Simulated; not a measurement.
# TiZn3: a two-dimensional strain map

The task, for TiZn3: relax the cell and map the energy over biaxial and axial strain.

Method: DFT PBE, scalar-relativistic, plane waves, PAW.

## Step 1: The system as given

Symmetry: Pm-3m, No. 221, cubic system. Conventional cell: a = 3.932 Å, b = 3.932 Å, c = 3.932 Å, α = 90.00°, β = 90.00°, γ = 90.00°. Ti (site symmetry m-3m) is surrounded by 12 Zn at 2.78 Å. Zn (site symmetry 4/mmm) is surrounded by 4 Ti at 2.78 Å and 8 Zn at 2.78 Å.

Coordinates:

```cif
data_structure
_symmetry_space_group_name_H-M 'P 1'
_symmetry_Int_Tables_number 1
_cell_length_a 3.9322
_cell_length_b 3.9322
_cell_length_c 3.9322
_cell_angle_alpha 90.000
_cell_angle_beta 90.000
_cell_angle_gamma 90.000
_cell_volume 60.80
loop_
_atom_site_label
_atom_site_type_symbol
_atom_site_fract_x
_atom_site_fract_y
_atom_site_fract_z
_atom_site_occupancy
Ti1 Ti 0.00000 0.00000 0.00000 1
Zn1 Zn 0.00000 0.50000 0.50000 1
Zn2 Zn 0.50000 0.00000 0.50000 1
Zn3 Zn 0.50000 0.50000 0.00000 1
```

The structure comes from the Crystallography Open Database.

## Step 2: Quick check of gap, pressure and forces

The input, input.yaml:

```yaml
crystal:
  lattice:
    - [3.9322, 0.0, 0.0]
    - [0.0, 3.9322, 0.0]
    - [0.0, 0.0, 3.9322]
  atoms:
    - { symbol: Ti, position: [0.0, 0.0, 0.0] }
    - { symbol: Zn, position: [0.0, 0.5, 0.5] }
    - { symbol: Zn, position: [0.5, 0.0, 0.5] }
    - { symbol: Zn, position: [0.5, 0.5, 0.0] }
basis:
  ecutwfc: 420
kpoints:
  mp_grid: { grid: [4, 4, 4] }
hamiltonian:
  xc: pbe
scf:
  occupations: { method: gaussian, width: 0.1 }
output:
  forces: true
  stress: true
  eigenvalues: true
```

Standard output (excerpt; [...] marks lines left out):

```text
[...]
SCF converged after 7 iterations
Free energy (F): -12457.440652 eV
[...]
E sigma→0 (E₀):  -12457.423776 eV
Entropy (-TS):   -0.033751 eV (-8.438 meV/atom)
Fermi energy:    11.713466 eV
[...]
--- Forces (eV/Å), atoms counted from 1 ---
  atom   1  Ti    -0.00000000    -0.00000000     0.00000000
  atom   2  Zn     0.00000000     0.00000000    -0.00000000
  atom   3  Zn     0.00000000    -0.00000000     0.00000000
  atom   4  Zn     0.00000000     0.00000000     0.00000000
[...]
--- Stress (GPa, compression-positive) ---
       -0.370017       0.000000      -0.000000
        0.000000      -0.370017       0.000000
       -0.000000       0.000000      -0.370017
  P = ⅓ Tr σ = -0.3700 GPa (-3.700 kbar)
--- Band table (eV; the first three rows and the last of 10) ---
  k-point 0: bands = ["-44.9662", "-21.2368", "-21.2368", "-21.2368", "2.5077", "4.0964", "4.2511", "4.2511", "4.2511", "4.3125", "4.3125", "4.9288", "4.9288", "4.9288", "5.1746", "5.1746", "5.3859", "5.4426", "5.4426", "5.4426", "11.0053", "11.0053", "11.9428", "11.9428", "11.9428", [...]
[...]
```


From the probe: pressure -0.4 GPa, largest force 0.00 eV/Å, gap on this mesh none (metal). By this gap the next run takes a mesh of 10×10×10.

## Step 3: Full relaxation

Changes to input.yaml since step 2:

```diff
@@ -13,3 +13,3 @@
 kpoints:
-  mp_grid: { grid: [4, 4, 4] }
+  mp_grid: { grid: [10, 10, 10] }
 hamiltonian:
@@ -22 +22,6 @@
   eigenvalues: true
+relax:
+  adjacent_minimum: "off"
+  f_tol: 0.005
+  max_steps: 80
+  cell: { stress_tol: 0.05 }
```

Standard output (excerpt; [...] marks lines left out):

```text
Warning: RAYON_NUM_THREADS=1 ignored (pool sized by the plan → 1); use --threads N
[...]
Pseudopotentials: kind: paw
Pseudopotential: Ti, paw, valence charge 12, recommended cutoff 420 eV (normal), Ti.paw
Pseudopotential: Zn, paw, valence charge 12, recommended cutoff 420 eV (normal), Zn.paw
Functional definition: PBE
[...]
Crystal: 4 atoms, lattice volume = 60.800 Å³
Basis set: ecut = 420 eV, 1213 PW (Γ), exchange–correlation on 54×54×54 points (8 copies of the dense FFT grid, shifted against one another)
Bands: 29, of which v1, the nominal top of the filled ones, is band 24 counted from 1 (23 counted from 0)
Symmetry: 48 space group operations
Space group: Pm-3m (ITA 221), of the structure as read, at distance tolerance 3.9e-5 Å
k-points: 56 of 1000
[...]
SCF iter   1: F=—  HF=-12457.556915 eV  |F-HF|=—  |Δ(HF+E_count)|=         —  Δρ=7.33e-3  dr2=6.45e-2  ethr=1.77e-3  ⟨swp⟩=5.6  Hψ=7144  notcnv=0
[...]
--- Stress (GPa, compression-positive) ---
       -0.003339      -0.000000      -0.000000
       -0.000000      -0.003339       0.000000
       -0.000000       0.000000      -0.003339
  P = ⅓ Tr σ = -0.0033 GPa (-0.033 kbar)
--- Band table (eV; the first three rows and the last of 56) ---
[... band rows left out ...]
[...]
--- Relaxed structure (3 steps of the walk, 3 accepted, 1 SCFs on fresh bases) ---
  F+E_penalty+E_count = -12457.54834341 eV   max|allowed force component| = 6.179e-30 eV/Å   (the final SCF, on the basis selected at the relaxed cell)
  cell:  # Å, volume = 60.3067 Å³
    - [3.921526329664001, -2.0864241064195054e-34, 9.62964972193618e-35]
    - [-8.024708101613482e-35, 3.921526329664001, 0.0]
    - [-4.81482486096809e-35, -1.6049416203226965e-35, 3.921526329664001]
  atoms:
    - { symbol: Ti, position: [-1.3950562796194927e-38, -1.6690851922364523e-38, -6.477047013548612e-39] }
    - { symbol: Zn, position: [-1.9929375484582184e-39, 0.5, 0.5] }
    - { symbol: Zn, position: [0.5, -7.473515778214954e-40, 0.5] }
    - { symbol: Zn, position: [0.5, 0.5, -2.491171928344615e-39] }
```

It took 23 s on 1 thread of an Arm CPU, shared host; peak memory 0.38 GiB.

The steps of the relaxation:

| step | energy from step 1 (eV/cell) | largest force component (eV/Å) | pressure (GPa) | volume (Å³) |
| --- | --- | --- | --- | --- |
| 1 | 0.0000 | 0.0000 | -0.80 | 60.80 |
| 2 | -0.0015 | 0.0000 | 0.07 | 60.27 |
| 3 | -0.0015 | 0.0000 | 0.00 | 60.31 |
| 4 | -0.0013 | 0.0000 | 0.00 | 60.31 |

Step 1 is the start. Step 4 repeats the geometry before it on a plane-wave basis chosen anew for that cell, so its energy need not be comparable with the rows above.

|  | before | after | change |
| --- | --- | --- | --- |
| a (Å) | 3.932 | 3.922 | -0.3 % |
| b (Å) | 3.932 | 3.922 | -0.3 % |
| c (Å) | 3.932 | 3.922 | -0.3 % |
| volume (Å³/atom) | 15.20 | 15.08 | -0.8 % |
| shortest distance (Å) | 2.780 | 2.773 | -0.3 % |
| space group (0.01 Å) | Pm-3m | Pm-3m | same |

The run keeps the 48 symmetry operations of the start, so it could not have lowered the symmetry.

## Step 4: The undisturbed cell

The input, input.yaml:

```yaml
crystal:
  lattice:
    - [3.9215263297, 0.0, 0.0]
    - [0.0, 3.9215263297, 0.0]
    - [0.0, 0.0, 3.9215263297]
  atoms:
    - { symbol: Ti, position: [0.0, 0.0, 0.0] }
    - { symbol: Zn, position: [0.0, 0.5, 0.5] }
    - { symbol: Zn, position: [0.5, 0.0, 0.5] }
    - { symbol: Zn, position: [0.5, 0.5, 0.0] }
basis:
  ecutwfc: 420
kpoints:
  mp_grid: { grid: [12, 12, 12] }
hamiltonian:
  xc: pbe
scf:
  occupations: { method: gaussian, width: 0.15 }
output:
  forces: true
  stress: true
  eigenvalues: true
```

Standard output (excerpt; [...] marks lines left out):

```text
Warning: RAYON_NUM_THREADS=1 ignored (pool sized by the plan → 1); use --threads N
[...]
Pseudopotentials: kind: paw
Pseudopotential: Ti, paw, valence charge 12, recommended cutoff 420 eV (normal), Ti.paw
Pseudopotential: Zn, paw, valence charge 12, recommended cutoff 420 eV (normal), Zn.paw
Functional definition: PBE
[...]
Crystal: 4 atoms, lattice volume = 60.307 Å³
Basis set: ecut = 420 eV, 1189 PW (Γ), exchange–correlation on 54×54×54 points (8 copies of the dense FFT grid, shifted against one another)
Bands: 29, of which v1, the nominal top of the filled ones, is band 24 counted from 1 (23 counted from 0)
Symmetry: 48 space group operations
Space group: Pm-3m (ITA 221), of the structure as read, at distance tolerance 3.9e-5 Å
k-points: 84 of 1728
[...]
SCF iter   1: F=—  HF=-12457.571111 eV  |F-HF|=—  |Δ(HF+E_count)|=         —  Δρ=7.49e-3  dr2=6.68e-2  ethr=1.77e-3  ⟨swp⟩=5.1  Hψ=10464  notcnv=0
[...]
the search or the solves at the SCF's close seem to have found levels that the self-consistency loop had missed (the run counts 1). By its estimate they hold under 1e-12 electrons; where the run keeps them, the occupations were computed again with them
[...]
SCF converged after 7 iterations
Free energy (F): -12457.560842 eV
[...]
E sigma→0 (E₀):  -12457.541599 eV
Entropy (-TS):   -0.038487 eV (-9.622 meV/atom)
Fermi energy:    11.828294 eV
[...]
--- Forces (eV/Å), atoms counted from 1 ---
  atom   1  Ti     0.00000000     0.00000000    -0.00000000
  atom   2  Zn     0.00000000     0.00000000    -0.00000000
  atom   3  Zn    -0.00000000    -0.00000000    -0.00000000
  atom   4  Zn    -0.00000000     0.00000000     0.00000000
[...]
--- Stress (GPa, compression-positive) ---
        0.005402       0.000000       0.000000
        0.000000       0.005402       0.000000
        0.000000       0.000000       0.005402
  P = ⅓ Tr σ = 0.0054 GPa (0.054 kbar)
--- Band table (eV; the first three rows and the last of 84) ---
[... band rows left out ...]
[...]
```

Wall time 9.4 s (1 thread of an Arm CPU, shared host); peak memory 0.4 GiB.

Reference values: F = -12457.5608 eV; pressure 0.01 GPa; largest force 0.000 eV/Å; gap on the mesh none (metal).

## Step 5: Next: a two-dimensional strain map

The cell is strained by p along both x and y and by q along z, with fractional coordinates fixed.

## Step 6: p = -0.030, q = -0.030

Changes to input.yaml since step 4:

```diff
@@ -2,5 +2,5 @@
   lattice:
-    - [3.9215263297, 0.0, 0.0]
-    - [0.0, 3.9215263297, 0.0]
-    - [0.0, 0.0, 3.9215263297]
+    - [3.8038805398, 0.0, 0.0]
+    - [0.0, 3.8038805398, 0.0]
+    - [0.0, 0.0, 3.8038805398]
   atoms:
```

Standard output (excerpt; [...] marks lines left out):

```text
Warning: RAYON_NUM_THREADS=1 ignored (pool sized by the plan → 1); use --threads N
[...]
Pseudopotentials: kind: paw
Pseudopotential: Ti, paw, valence charge 12, recommended cutoff 420 eV (normal), Ti.paw
Pseudopotential: Zn, paw, valence charge 12, recommended cutoff 420 eV (normal), Zn.paw
Functional definition: PBE
[...]
Crystal: 4 atoms, lattice volume = 55.040 Å³
Basis set: ecut = 420 eV, 1045 PW (Γ), exchange–correlation on 54×54×54 points (8 copies of the dense FFT grid, shifted against one another)
Bands: 29, of which v1, the nominal top of the filled ones, is band 24 counted from 1 (23 counted from 0)
Symmetry: 48 space group operations
Space group: Pm-3m (ITA 221), of the structure as read, at distance tolerance 3.8e-5 Å
k-points: 84 of 1728
[...]
SCF iter   1: F=—  HF=-12457.401023 eV  |F-HF|=—  |Δ(HF+E_count)|=         —  Δρ=7.11e-3  dr2=5.66e-2  ethr=1.77e-3  ⟨swp⟩=5.2  Hψ=10649  notcnv=0
[...]
the search or the solves at the SCF's close seem to have found levels that the self-consistency loop had missed (the run counts 1). By its estimate they hold under 1e-12 electrons; where the run keeps them, the occupations were computed again with them
[...]
SCF converged after 7 iterations
Free energy (F): -12457.391273 eV
[...]
E sigma→0 (E₀):  -12457.373635 eV
Entropy (-TS):   -0.035277 eV (-8.819 meV/atom)
Fermi energy:    13.248009 eV
[...]
--- Forces (eV/Å), atoms counted from 1 ---
  atom   1  Ti    -0.00000000     0.00000000     0.00000000
  atom   2  Zn     0.00000000    -0.00000000     0.00000000
  atom   3  Zn     0.00000000    -0.00000000     0.00000000
  atom   4  Zn     0.00000000     0.00000000     0.00000000
[...]
--- Stress (GPa, compression-positive) ---
       11.237574      -0.000000       0.000000
       -0.000000      11.237574       0.000000
        0.000000       0.000000      11.237574
  P = ⅓ Tr σ = 11.2376 GPa (112.376 kbar)
--- Band table (eV; the first three rows and the last of 84) ---
[... band rows left out ...]
[...]
```

Wall time 8.5 s (1 thread of an Arm CPU, shared host); peak memory 0.39 GiB.

[end of part 1 of 2]
